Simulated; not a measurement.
# Sn2PdAu: a trial structure relaxed

Where does Sn2PdAu go from the start given, structure listed in a database for this formula (P-3m1, No. 164)?

Program: an electronic-structure code. Level of theory: DFT PBEsol, scalar-relativistic, plane waves, PAW. These are calculated values, not measurements.

## (1) The system as given

It takes space group P-3m1 (No. 164, trigonal). The conventional cell has a = 4.163 Å, b = 4.163 Å, c = 5.698 Å, α = 90.00°, β = 90.00°, γ = 120.00°. Sn (site symmetry 3m) has 3 Pd at 2.75 Å and 3 Au at 2.84 Å as nearest neighbours. Around Pd (site symmetry -3m) lie 6 Sn at 2.75 Å and 2 Au at 2.85 Å. Au (site symmetry -3m) is surrounded by 6 Sn at 2.84 Å and 2 Pd at 2.85 Å.

As a file:

```
CELL_PARAMETERS angstrom
4.16302 0.00000 0.00000
-2.08151 3.60528 0.00000
0.00000 0.00000 5.69830
ATOMIC_POSITIONS crystal
Sn 0.33333 0.66667 0.23547
Sn 0.66667 0.33333 0.76453
Pd 0.00000 0.00000 0.00000
Au 0.00000 0.00000 0.50000
```

## (2) Quick check of gap, pressure and forces

The input, input.yaml:

```yaml
crystal:
  lattice:
    - [4.1630177513, 0.0, 0.0]
    - [-2.0815088756, 3.605279129, 0.0]
    - [0.0, 0.0, 5.69829688]
  atoms:
    - { symbol: Sn, position: [0.33333333, 0.66666667, 0.23546963] }
    - { symbol: Sn, position: [0.66666667, 0.33333333, 0.76453037] }
    - { symbol: Pd, position: [0.0, 0.0, 0.0] }
    - { symbol: Au, position: [0.0, 0.0, 0.5] }
basis:
  ecutwfc: 420
kpoints:
  mp_grid: { grid: [6, 6, 4] }
hamiltonian:
  xc: pbesol
scf:
  occupations: { method: gaussian, width: 0.1 }
  lower_state_search: "off"
output:
  forces: true
  stress: true
  eigenvalues: true
```

Run with:

```bash
dft run input.yaml --threads 1 --pin off --max-ram 2560MiB --backend cpu --events-out ev --progress --plain --runs-dir out
```

The log of the run, cut to the lines that bear on the results:

```text
Warning: RAYON_NUM_THREADS=1 ignored (pool sized by the plan → 1); use --threads N
[...]
Pseudopotentials: kind: paw
Pseudopotential: Sn, paw, valence charge 14, recommended cutoff 420 eV (normal), Sn.paw
Pseudopotential: Pd, paw, valence charge 18, recommended cutoff 420 eV (normal), Pd.paw
Pseudopotential: Au, paw, valence charge 19, recommended cutoff 420 eV (normal), Au.paw
Functional definition: PBEsol
[...]
Crystal: 4 atoms, lattice volume = 85.525 Å³
Basis set: ecut = 420 eV, 1645 PW (Γ), exchange–correlation on 60×60×80 points (8 copies of the dense FFT grid, shifted against one another)
Bands: 39, of which v1, the nominal top of the filled ones, is band 33 counted from 1 (32 counted from 0)
[...]
SCF converged after 6 iterations
Free energy (F): -31814.834599 eV
[...]
E sigma→0 (E₀):  -31814.831295 eV
Entropy (-TS):   -0.006609 eV (-1.652 meV/atom)
Fermi energy:    14.434458 eV
[...]
--- Forces (eV/Å), atoms counted from 1 ---
  atom   1  Sn     0.00000000    -0.00000000    -0.02361299
  atom   2  Sn    -0.00000000     0.00000000     0.02361299
  atom   3  Pd     0.00000000    -0.00000000     0.00000000
  atom   4  Au     0.00000000    -0.00000000     0.00000000
[...]
--- Stress (GPa, compression-positive) ---
       -1.106246       0.000000      -0.000000
        0.000000      -1.106246       0.000000
       -0.000000       0.000000      -4.350643
  P = ⅓ Tr σ = -2.1877 GPa (-21.877 kbar)
--- Band table (eV; the first three rows and the last of 24) ---
[...]
```

Run time: 5.2 s. Hardware: 1 thread of Arm Neoverse V1, shared host; peak memory 0.39 GiB.

Read-out: pressure -2.2 GPa, largest force 0.02 eV/Å, gap on this mesh none (metal). By this gap the next run takes a mesh of 12×12×8.

## (3) Full relaxation

input.yaml: that of step 2 with these lines changed.

```diff
@@ -13,3 +13,3 @@
 kpoints:
-  mp_grid: { grid: [6, 6, 4] }
+  mp_grid: { grid: [12, 12, 8] }
 hamiltonian:
@@ -18,3 +18,2 @@
   occupations: { method: gaussian, width: 0.1 }
-  lower_state_search: "off"
 output:
@@ -23 +22,6 @@
   eigenvalues: true
+relax:
+  adjacent_minimum: "off"
+  f_tol: 0.01
+  max_steps: 80
+  cell: { stress_tol: 0.05 }
```

Run with:

```bash
dft run input.yaml --threads 1 --pin off --max-ram 2560MiB --backend cpu --events-out ev --progress --plain --runs-dir out
```

The log of the run:

```text
Warning: RAYON_NUM_THREADS=1 ignored (pool sized by the plan → 1); use --threads N
Engine: dft, aarch64-unknown-linux-gnu
Pseudopotentials: kind: paw
Pseudopotential: Sn, paw, valence charge 14, recommended cutoff 420 eV (normal), Sn.paw
Pseudopotential: Pd, paw, valence charge 18, recommended cutoff 420 eV (normal), Pd.paw
Pseudopotential: Au, paw, valence charge 19, recommended cutoff 420 eV (normal), Au.paw
Functional definition: PBEsol
  exchange = pbesol_x
  correlation = pbesol_c
Crystal: 4 atoms, lattice volume = 85.525 Å³
Basis set: ecut = 420 eV, 1645 PW (Γ), exchange–correlation on 60×60×80 points (8 copies of the dense FFT grid, shifted against one another)
Bands: 39, of which v1, the nominal top of the filled ones, is band 33 counted from 1 (32 counted from 0)
Symmetry: 12 space group operations
Space group: P-3m1 (ITA 164), of the structure as read, at distance tolerance 4.4e-5 Å
k-points: 131 of 1152
Non-local potential: Sn, projectors of the file, l = 0: 2, l = 1: 2, l = 2: 2, l = 3: 2
Non-local potential: Pd, projectors of the file, l = 0: 2, l = 1: 2, l = 2: 2, l = 3: 1
Non-local potential: Au, projectors of the file, l = 0: 3, l = 1: 2, l = 2: 2, l = 3: 1
PAW form: soft (Blöchl's): semilocal exchange-correlation on the pseudo side does not see the compensation charge
PAW frozen core: Sn, regenerated for the run's functional, and the local potential with it (the file was generated under x = pbe(κ = 0.804, μ = 0.2195149727645171), c = pbe(β = 0.06672455060314922))
PAW frozen core: Pd, regenerated for the run's functional, and the local potential with it (the file was generated under x = pbe(κ = 0.804, μ = 0.2195149727645171), c = pbe(β = 0.06672455060314922))
PAW frozen core: Au, regenerated for the run's functional, and the local potential with it (the file was generated under x = pbe(κ = 0.804, μ = 0.2195149727645171), c = pbe(β = 0.06672455060314922))
PAW one-centre angular grid: Sn, 590 points (default); XC on 64 Gauss nodes
PAW one-centre angular grid: Pd, 590 points (default); XC on 64 Gauss nodes
PAW one-centre angular grid: Au, 590 points (default); XC on 64 Gauss nodes
Initial density: superposition of atomic densities (neutral atoms: chi_scale 0, normalization atom), corrected by the library's trained network
Initial wavefunctions: pseudopotential atomic-orbital guess
Functional: x = pbesol(κ = 0.804, μ = 0.12345679012345678), c = pbesol(β = 0.046)
SCF iter   1: F=—  HF=-31814.823851 eV  |F-HF|=—  |Δ(HF+E_count)|=         —  Δρ=5.15e-3  dr2=2.14e-2  ethr=1.77e-3  ⟨swp⟩=7.0  Hψ=21190  notcnv=0  defer=2
preconditioner: auto → LDOS  [metal: Δε(μ)=0.021 eV  Ē_g=15.257 eV  σ=0.100 eV  W_gap=0.12  n_scr=22 (ndim 8)  ℏωp=28.1 eV  f_vac=0.015  D(μ)=1.29/eV (n_scr^D=2)  β→1.0]
SCF iter   2: F=—  HF=-31814.824116 eV  |F-HF|=—  |Δ(HF+E_count)|=   2.64e-4  Δρ=4.97e-3  dr2=1.99e-2  ethr=3.29e-5  ⟨swp⟩=2.0  Hψ=10941  notcnv=0  defer=177
SCF iter   3: F=—  HF=-31814.817878 eV  |F-HF|=—  |Δ(HF+E_count)|=   6.24e-3  Δρ=4.37e-4  dr2=1.56e-4  ethr=3.05e-5  ⟨swp⟩=2.0  Hψ=8501  notcnv=0  defer=177
SCF iter   4: F=—  HF=-31814.817852 eV  |F-HF|=—  |Δ(HF+E_count)|=   2.60e-5  Δρ=8.10e-5  dr2=4.36e-6  ethr=2.41e-7  ⟨swp⟩=2.7  Hψ=9174  notcnv=0  defer=177
SCF iter   5: F=—  HF=-31814.817862 eV  |F-HF|=—  |Δ(HF+E_count)|=   9.44e-6  Δρ=1.80e-5  dr2=1.89e-7  ethr=6.71e-9  ⟨swp⟩=2.0  Hψ=8101  notcnv=0  defer=177
SCF iter   6: F=-31814.817862 eV  HF=-31814.817862 eV  |F-HF|=3.45e-8  |Δ(HF+E_count)|=   9.31e-8  Δρ=7.11e-6  dr2=4.77e-8  ethr=1.54e-10  ⟨swp⟩=9.4  Hψ=22808  notcnv=0
SCF 1 converged in 6 iterations: F = -31814.817862 eV  dr2 = 4.77e-8
relax step   1: F+E_penalty+E_count = -31814.81786188 eV  Δ(F+E_penalty+E_count) = +0.000e0 eV  max|allowed force component| = 3.047e-2 eV/Å  Δτ_max = 0.0000 Å  P = -2.254 GPa  Ω = 85.525 Å³  (6 SCF iters, dr2 threshold 1.00e-7 eV, accepted)
Crystal: 4 atoms, lattice volume = 80.945 Å³
Basis set: ecut = 420 eV, 1579 PW (Γ), exchange–correlation on 60×60×80 points (8 copies of the dense FFT grid, shifted against one another)
Initial density: handed on by an earlier stage of this run
Initial wavefunctions: those handed on with the density
iter 1 solved again at ethr=1.18e-4 eV; its pass at ethr=3.10e-3 eV (dr2=7.66e-2 eV) is discarded
SCF iter   1: F=—  HF=-31814.824119 eV  |F-HF|=—  |Δ(HF+E_count)|=         —  Δρ=7.77e-3  dr2=7.65e-2  ethr=1.18e-4  ⟨swp⟩=1.0  Hψ=24190  notcnv=0
preconditioner: auto → Kerker (q_TF=auto, 2.630 Å⁻¹)  [metal: Δε(μ)=0.005 eV  Ē_g=15.637 eV  σ=0.100 eV  W_gap=0.03  n_scr=22 (ndim 8)  ℏωp=28.9 eV  f_vac=0.008  D(μ)=1.20/eV (n_scr^D=2)]
SCF iter   2: F=—  HF=-31814.808937 eV  |F-HF|=—  |Δ(HF+E_count)|=   1.52e-2  Δρ=3.14e-3  dr2=1.03e-2  ethr=1.18e-4  ⟨swp⟩=2.0  Hψ=5921  notcnv=0
SCF iter   3: F=—  HF=-31814.807052 eV  |F-HF|=—  |Δ(HF+E_count)|=   1.88e-3  Δρ=1.36e-3  dr2=1.76e-3  ethr=1.59e-5  ⟨swp⟩=2.1  Hψ=6469  notcnv=0
SCF iter   4: F=—  HF=-31814.806700 eV  |F-HF|=—  |Δ(HF+E_count)|=   3.52e-4  Δρ=4.87e-4  dr2=3.19e-4  ethr=2.71e-6  ⟨swp⟩=2.1  Hψ=9265  notcnv=0
SCF iter   5: F=—  HF=-31814.806640 eV  |F-HF|=—  |Δ(HF+E_count)|=   6.02e-5  Δρ=1.27e-4  dr2=3.13e-5  ethr=4.90e-7  ⟨swp⟩=2.2  Hψ=6380  notcnv=0
SCF iter   6: F=—  HF=-31814.806632 eV  |F-HF|=—  |Δ(HF+E_count)|=   7.33e-6  Δρ=3.44e-5  dr2=2.53e-6  ethr=4.81e-8  ⟨swp⟩=2.2  Hψ=6903  notcnv=0
SCF iter   7: F=-31814.806632 eV  HF=-31814.806632 eV  |F-HF|=6.68e-8  |Δ(HF+E_count)|=   3.69e-7  Δρ=1.25e-5  dr2=1.30e-7  ethr=6.15e-10  ⟨swp⟩=7.0  Hψ=21739  notcnv=0
SCF 2 converged in 7 iterations: F = -31814.806632 eV  dr2 = 1.30e-7
relax step   2: F+E_penalty+E_count = -31814.80663198 eV  Δ(F+E_penalty+E_count) = +1.123e-2 eV  max|allowed force component| = 2.544e-2 eV/Å  Δτ_max = 0.0003 Å  P = +3.834 GPa  Ω = 80.945 Å³  energy of the carried Pulay correction = +1.805e-3 eV  (7 SCF iters, dr2 threshold 4.00e-7 eV, rejected (line search))
Crystal: 4 atoms, lattice volume = 83.812 Å³
Basis set: ecut = 420 eV, 1621 PW (Γ), exchange–correlation on 60×60×80 points (8 copies of the dense FFT grid, shifted against one another)
iter 1 solved again at ethr=4.85e-5 eV; its pass at ethr=3.10e-3 eV (dr2=3.15e-2 eV) is discarded
SCF iter   1: F=—  HF=-31814.843795 eV  |F-HF|=—  |Δ(HF+E_count)|=         —  Δρ=4.78e-3  dr2=3.19e-2  ethr=4.85e-5  ⟨swp⟩=1.1  Hψ=24292  notcnv=0
preconditioner: auto → LDOS  [metal: Δε(μ)=0.025 eV  Ē_g=15.439 eV  σ=0.100 eV  W_gap=0.14  n_scr=22 (ndim 8)  ℏωp=28.4 eV  f_vac=0.014  D(μ)=1.32/eV (n_scr^D=2)  β→1.0]
SCF iter   2: F=—  HF=-31814.841806 eV  |F-HF|=—  |Δ(HF+E_count)|=   1.99e-3  Δρ=4.96e-3  dr2=2.30e-2  ethr=4.85e-5  ⟨swp⟩=2.3  Hψ=9803  notcnv=0
SCF iter   3: F=—  HF=-31814.836453 eV  |F-HF|=—  |Δ(HF+E_count)|=   5.35e-3  Δρ=6.66e-4  dr2=4.60e-4  ethr=3.53e-5  ⟨swp⟩=2.0  Hψ=7544  notcnv=0
SCF iter   4: F=—  HF=-31814.836352 eV  |F-HF|=—  |Δ(HF+E_count)|=   1.01e-4  Δρ=7.82e-5  dr2=4.72e-6  ethr=7.07e-7  ⟨swp⟩=2.0  Hψ=8837  notcnv=0
SCF iter   5: F=—  HF=-31814.836346 eV  |F-HF|=—  |Δ(HF+E_count)|=   5.68e-6  Δρ=1.86e-5  dr2=1.73e-7  ethr=7.26e-9  ⟨swp⟩=2.0  Hψ=8162  notcnv=0
SCF iter   6: F=—  HF=-31814.836346 eV  |F-HF|=—  |Δ(HF+E_count)|=   9.43e-9  Δρ=2.99e-6  dr2=7.27e-9  ethr=2.65e-10  ⟨swp⟩=2.0  Hψ=8109  notcnv=0
SCF iter   7: F=—  HF=-31814.836346 eV  |F-HF|=—  |Δ(HF+E_count)|=  2.55e-10  Δρ=1.37e-6  dr2=1.48e-9  ethr=1.12e-11  ⟨swp⟩=2.0  Hψ=8664  notcnv=0
SCF iter   8: F=—  HF=-31814.836346 eV  |F-HF|=—  |Δ(HF+E_count)|=  2.40e-10  Δρ=3.09e-7  dr2=4.91e-11  ethr=2.28e-12  ⟨swp⟩=2.0  Hψ=8161  notcnv=0
SCF iter   9: F=-31814.836346 eV  HF=-31814.836346 eV  |F-HF|=1.09e-11  |Δ(HF+E_count)|=  2.91e-11  Δρ=4.37e-8  dr2=1.10e-12  ethr=1.00e-12  ⟨swp⟩=6.6  Hψ=18493  notcnv=0
SCF 3 converged in 9 iterations: F = -31814.836346 eV  dr2 = 1.10e-12
relax step   3: F+E_penalty+E_count = -31814.83634611 eV  Δ(F+E_penalty+E_count) = -1.848e-2 eV  max|allowed force component| = 3.919e-3 eV/Å  Δτ_max = 0.0041 Å  P = -0.214 GPa  Ω = 83.812 Å³  energy of the carried Pulay correction = +6.638e-4 eV  (9 SCF iters, accepted)
Crystal: 4 atoms, lattice volume = 83.604 Å³
iter 1 solved again at ethr=5.21e-7 eV; its pass at ethr=3.10e-3 eV (dr2=3.39e-4 eV) is discarded
SCF iter   1: F=—  HF=-31814.837009 eV  |F-HF|=—  |Δ(HF+E_count)|=         —  Δρ=5.32e-4  dr2=1.88e-4  ethr=5.21e-7  ⟨swp⟩=3.0  Hψ=24904  notcnv=0
preconditioner: auto → LDOS  [metal: Δε(μ)=0.013 eV  Ē_g=15.444 eV  σ=0.100 eV  W_gap=0.07  n_scr=22 (ndim 8)  ℏωp=28.4 eV  f_vac=0.012  D(μ)=1.35/eV (n_scr^D=2)  β→1.0]
SCF iter   2: F=—  HF=-31814.837004 eV  |F-HF|=—  |Δ(HF+E_count)|=   5.50e-6  Δρ=3.78e-4  dr2=1.26e-4  ethr=2.90e-7  ⟨swp⟩=2.0  Hψ=8701  notcnv=0
SCF iter   3: F=—  HF=-31814.836975 eV  |F-HF|=—  |Δ(HF+E_count)|=   2.84e-5  Δρ=7.66e-5  dr2=4.78e-6  ethr=1.94e-7  ⟨swp⟩=2.0  Hψ=8637  notcnv=0
SCF iter   4: F=-31814.836974 eV  HF=-31814.836974 eV  |F-HF|=2.32e-8  |Δ(HF+E_count)|=   1.17e-6  Δρ=8.95e-6  dr2=4.48e-8  ethr=6.15e-10  ⟨swp⟩=4.1  Hψ=22708  notcnv=0
SCF 4 converged in 4 iterations: F = -31814.836974 eV  dr2 = 4.48e-8
relax step   4: F+E_penalty+E_count = -31814.83697414 eV  Δ(F+E_penalty+E_count) = -6.280e-4 eV  max|allowed force component| = 5.911e-4 eV/Å  Δτ_max = 0.0011 Å  P = +0.059 GPa  Ω = 83.604 Å³  energy of the carried Pulay correction = +7.450e-4 eV  (4 SCF iters, dr2 threshold 4.00e-7 eV, accepted)
Crystal: 4 atoms, lattice volume = 83.641 Å³
iter 1 solved again at ethr=1.47e-8 eV; its pass at ethr=3.10e-3 eV (dr2=9.58e-6 eV) is discarded
SCF iter   1: F=—  HF=-31814.836973 eV  |F-HF|=—  |Δ(HF+E_count)|=         —  Δρ=8.66e-5  dr2=7.25e-6  ethr=1.47e-8  ⟨swp⟩=3.1  Hψ=24227  notcnv=0
preconditioner: auto → LDOS  [metal: Δε(μ)=0.008 eV  Ē_g=15.443 eV  σ=0.100 eV  W_gap=0.05  n_scr=22 (ndim 8)  ℏωp=28.4 eV  f_vac=0.012  D(μ)=1.35/eV (n_scr^D=2)  β→1.0]
SCF iter   2: F=—  HF=-31814.836980 eV  |F-HF|=—  |Δ(HF+E_count)|=   6.47e-6  Δρ=5.99e-5  dr2=3.34e-6  ethr=1.12e-8  ⟨swp⟩=2.0  Hψ=7308  notcnv=0
SCF iter   3: F=—  HF=-31814.836979 eV  |F-HF|=—  |Δ(HF+E_count)|=   7.51e-7  Δρ=1.72e-5  dr2=2.67e-7  ethr=5.14e-9  ⟨swp⟩=2.0  Hψ=9085  notcnv=0
SCF iter   4: F=-31814.836979 eV  HF=-31814.836979 eV  |F-HF|=5.01e-9  |Δ(HF+E_count)|=   6.47e-8  Δρ=2.48e-6  dr2=5.89e-9  ethr=2.55e-11  ⟨swp⟩=3.9  Hψ=21613  notcnv=0
SCF 5 converged in 4 iterations: F = -31814.836979 eV  dr2 = 5.89e-9
relax step   5: F+E_penalty+E_count = -31814.83697871 eV  Δ(F+E_penalty+E_count) = -4.568e-6 eV  max|allowed force component| = 2.693e-4 eV/Å  Δτ_max = 0.0001 Å  P = +0.014 GPa  Ω = 83.641 Å³  energy of the carried Pulay correction = +7.305e-4 eV  (4 SCF iters, dr2 threshold 1.65e-8 eV, accepted)
Initial wavefunctions: pseudopotential atomic-orbital guess (no wavefunctions were taken with the density)
iter 1 solved again at ethr=4.49e-8 eV; its pass at ethr=3.10e-3 eV (dr2=2.92e-5 eV) is discarded
SCF iter   1: F=—  HF=-31814.836245 eV  |F-HF|=—  |Δ(HF+E_count)|=         —  Δρ=4.43e-5  dr2=2.83e-7  ethr=4.49e-8  ⟨swp⟩=4.2  Hψ=35474  notcnv=0
preconditioner: auto → LDOS  [metal: Δε(μ)=0.009 eV  Ē_g=15.443 eV  σ=0.100 eV  W_gap=0.05  n_scr=22 (ndim 8)  ℏωp=28.4 eV  f_vac=0.012  D(μ)=1.35/eV (n_scr^D=2)  β→1.0]
SCF iter   2: F=—  HF=-31814.836248 eV  |F-HF|=—  |Δ(HF+E_count)|=   3.22e-6  Δρ=1.69e-5  dr2=1.78e-7  ethr=4.36e-10  ⟨swp⟩=2.0  Hψ=9356  notcnv=0
SCF iter   3: F=—  HF=-31814.836248 eV  |F-HF|=—  |Δ(HF+E_count)|=   5.41e-8  Δρ=6.12e-6  dr2=2.98e-8  ethr=2.74e-10  ⟨swp⟩=2.0  Hψ=9353  notcnv=0
SCF iter   4: F=—  HF=-31814.836248 eV  |F-HF|=—  |Δ(HF+E_count)|=   7.18e-9  Δρ=1.18e-6  dr2=9.78e-10  ethr=4.58e-11  ⟨swp⟩=2.0  Hψ=6580  notcnv=0
SCF iter   5: F=—  HF=-31814.836248 eV  |F-HF|=—  |Δ(HF+E_count)|=  3.06e-10  Δρ=2.49e-7  dr2=4.68e-11  ethr=1.50e-12  ⟨swp⟩=2.0  Hψ=8292  notcnv=0
SCF iter   6: F=-31814.836248 eV  HF=-31814.836248 eV  |F-HF|=0.00e0  |Δ(HF+E_count)|=  3.64e-12  Δρ=3.86e-8  dr2=1.20e-12  ethr=1.00e-12  ⟨swp⟩=4.9  Hψ=16495  notcnv=0
SCF 6 converged in 6 iterations: F = -31814.836248 eV  dr2 = 1.20e-12
relax step   6: F+E_penalty+E_count = -31814.83624772 eV  Δ(F+E_penalty+E_count) = +7.310e-4 eV  max|allowed force component| = 4.265e-4 eV/Å  Δτ_max = 0.0000 Å  P = +0.017 GPa  Ω = 83.641 Å³  stress off target by 2.28e-2 GPa  SCF on the basis re-selected at this cell (its energy is not comparable with the rows above)  (6 SCF iters)
basis re-selected at this cell: Δ(F+E_penalty+E_count) = +7.310e-4 eV, ΔP = +0.004 GPa vs the last step (what re-selecting the basis moved, of the pressure what is left beyond the Pulay correction that the steps carried, after the strain that the cell walked since its last selection, with what the two solves' SCF thresholds leave and, on support functions, any second-order correction that the steps lacked; it is no measure of the basis error at this ecutwfc). This SCF's stress stands 2.28e-2 GPa from its target on what of the cell is left free (relax.cell.stress_tol is 5.00e-2 GPa) and its largest allowed force component is 4.26e-4 eV/Å (relax.f_tol is 1.00e-2 eV/Å): within both
SCF converged after 6 iterations
Free energy (F): -31814.836248 eV
Harris-Foulkes:  -31814.836248 eV  (|F-HF|=0.00e0)
Internal energy: -31814.829498 eV  (E = F + TS)
E sigma→0 (E₀):  -31814.832873 eV
Entropy (-TS):   -0.006749 eV (-1.687 meV/atom)
Fermi energy:    14.745763 eV
--- Per-component energies (eV) ---
  E_band       = -629.838547
  E_kinetic    = 1496.277604
  E_local      = -6145.814073  (includes V_loc(G=0)·N_el)
  E_nonlocal   = 234.488710
  E_hartree    = 2937.832888
  E_xc         = -1153.998574
  E_vxc        = -681.685619  (∫ρ·V_xc dr)
  E_paw        = -21384.370192  (= ΣΔE_a)
  E_vpaw       = -1408.772450  (= ΣTr[D̂ρ^β])
  E_aug_tail   = 0.001549  (compensation charges beyond the density's cutoff)
  E_ewald      = -7800.429094
  E_core_change = 1.181683  (= ΣΔE_core)
  E_smearing   = -0.006749  (= −TS)
  E_closure    = -0.000000  (closes the sum)
  Σ components = -31814.836248   (vs F -31814.836248, Δ=0.00e0)
--- Forces (eV/Å), atoms counted from 1 ---
  atom   1  Sn    -0.00000000     0.00000000     0.00042645
  atom   2  Sn     0.00000000    -0.00000000    -0.00042645
  atom   3  Pd     0.00000000     0.00000000     0.00000000
  atom   4  Au     0.00000000     0.00000000     0.00000000
  max |Σ_I F_I| component: 4.63e-18 eV/Å
--- Stress (GPa, compression-positive) ---
        0.022791       0.000000       0.000000
       -0.000000       0.022791       0.000000
        0.000000       0.000000       0.006763
  P = ⅓ Tr σ = 0.0174 GPa (0.174 kbar)
--- Band table (eV; the first three rows and the last of 131) ---
  k-point 0: bands = ["-91.5598", "-69.9919", "-42.9497", "-42.9383", "-42.9383", "-35.7763", "-35.7763", "-35.7500", "-6.7048", "-6.7048", "-6.6654", "-6.6654", "-6.6592", "-6.6592", "-6.6543", "-6.6368", "-6.6209", "-6.6209", "3.9085", "8.2859", "8.6814", "9.0530", "9.0530", "9.1605", "9.8100", "9.8100", "11.1128", "11.1128", "12.0526", "12.0526", "14.5096", "16.4807", "16.4807", "18.4309", "18.9473", "18.9473", "19.4632", "20.0123", "21.3153"]
  k-point 1: bands = ["-91.5598", "-69.9919", "-42.9495", "-42.9383", "-42.9383", "-35.7763", "-35.7763", "-35.7502", "-6.7031", "-6.7031", "-6.6670", "-6.6670", "-6.6576", "-6.6576", "-6.6540", "-6.6368", "-6.6227", "-6.6227", "3.9908", "7.5615", "8.9587", "9.0914", "9.0914", "9.6655", "9.8308", "9.8308", "11.0637", "11.0637", "11.9708", "11.9708", "14.4321", "16.6420", "16.6420", "18.4693", "18.9147", "18.9147", "18.9695", "20.3551", "21.2877"]
  k-point 2: bands = ["-91.5598", "-69.9919", "-42.9493", "-42.9383", "-42.9383", "-35.7763", "-35.7763", "-35.7508", "-6.6982", "-6.6982", "-6.6703", "-6.6703", "-6.6546", "-6.6546", "-6.6533", "-6.6370", "-6.6275", "-6.6275", "4.2353", "6.6778", "9.1769", "9.1936", "9.1936", "9.8866", "9.8866", "10.4017", "10.9265", "10.9265", "11.7892", "11.7892", "14.3727", "17.0632", "17.0632", "17.7078", "18.7995", "18.7995", "19.1648", "20.6537", "21.2301"]
  k-point 130: bands = ["-91.5598", "-69.9918", "-42.9487", "-42.9390", "-42.9390", "-35.7776", "-35.7776", "-35.7515", "-6.6835", "-6.6798", "-6.6798", "-6.6541", "-6.6529", "-6.6515", "-6.6515", "-6.6444", "-6.6170", "-6.6170", "6.8070", "6.8070", "9.3414", "9.3414", "9.4159", "10.0607", "10.0607", "10.3415", "10.6478", "10.9613", "10.9613", "11.6994", "12.5104", "12.5104", "13.1558", "13.1558", "20.1719", "20.1719", "21.2889", "22.1436", "22.1436"]
--- Relaxed structure (5 steps of the walk, 4 accepted, 1 SCFs on fresh bases) ---
  F+E_penalty+E_count = -31814.83624772 eV   max|allowed force component| = 4.265e-4 eV/Å   (the final SCF, on the basis selected at the relaxed cell)
  cell:  # Å, volume = 83.6414 Å³
    - [4.158799466018553, -2.883813185257922e-11, 2.8085869480274215e-18]
    - [-2.0793997329843017, 3.6016259868316443, -5.617173896054838e-18]
    - [3.84436560186012e-18, -6.65863654539846e-18, 5.584119494237685]
  atoms:
    - { symbol: Sn, position: [0.3333333333333333, 0.6666666666666667, 0.23453707776599456] }
    - { symbol: Sn, position: [0.6666666666666666, 0.33333333333333337, 0.7654629222340054] }
    - { symbol: Pd, position: [-4.209348625091392e-35, -7.466935844991021e-35, 8.918801162086525e-21] }
    - { symbol: Au, position: [-1.225669568829974e-34, -1.925929944387236e-34, 0.5] }
```

Run time: 2.8 min. Hardware: 1 thread of Arm Neoverse V1, shared host; peak memory 0.6 GiB.

Step by step:

```csv
step,energy from step 1 (eV/cell),largest force component (eV/Å),pressure (GPa),volume (Å³)
1,0.0000,0.0305,-2.25,85.52
2,0.0112,0.0254,3.83,80.94
3,-0.0185,0.0039,-0.21,83.81
4,-0.0191,0.0006,0.06,83.60
5,-0.0191,0.0003,0.01,83.64
6,-0.0184,0.0004,0.02,83.64
```

Step 1 is the start. Step 6 repeats the geometry before it on a plane-wave basis chosen anew for that cell, so its energy need not be comparable with the rows above. Step 2 was tried and not accepted.

|  | before | after | change |
| --- | --- | --- | --- |
| a (Å) | 4.163 | 4.159 | -0.1 % |
| b (Å) | 4.163 | 4.159 | -0.1 % |
| c (Å) | 5.698 | 5.584 | -2.0 % |
| volume (Å³/atom) | 21.38 | 20.91 | -2.2 % |
| shortest distance (Å) | 2.753 | 2.735 | -0.6 % |
| space group (0.01 Å) | P-3m1 | P-3m1 | same |

The run keeps the 12 symmetry operations of the start, so it could not have lowered the symmetry.

(Part 1 of 2 ends here.)
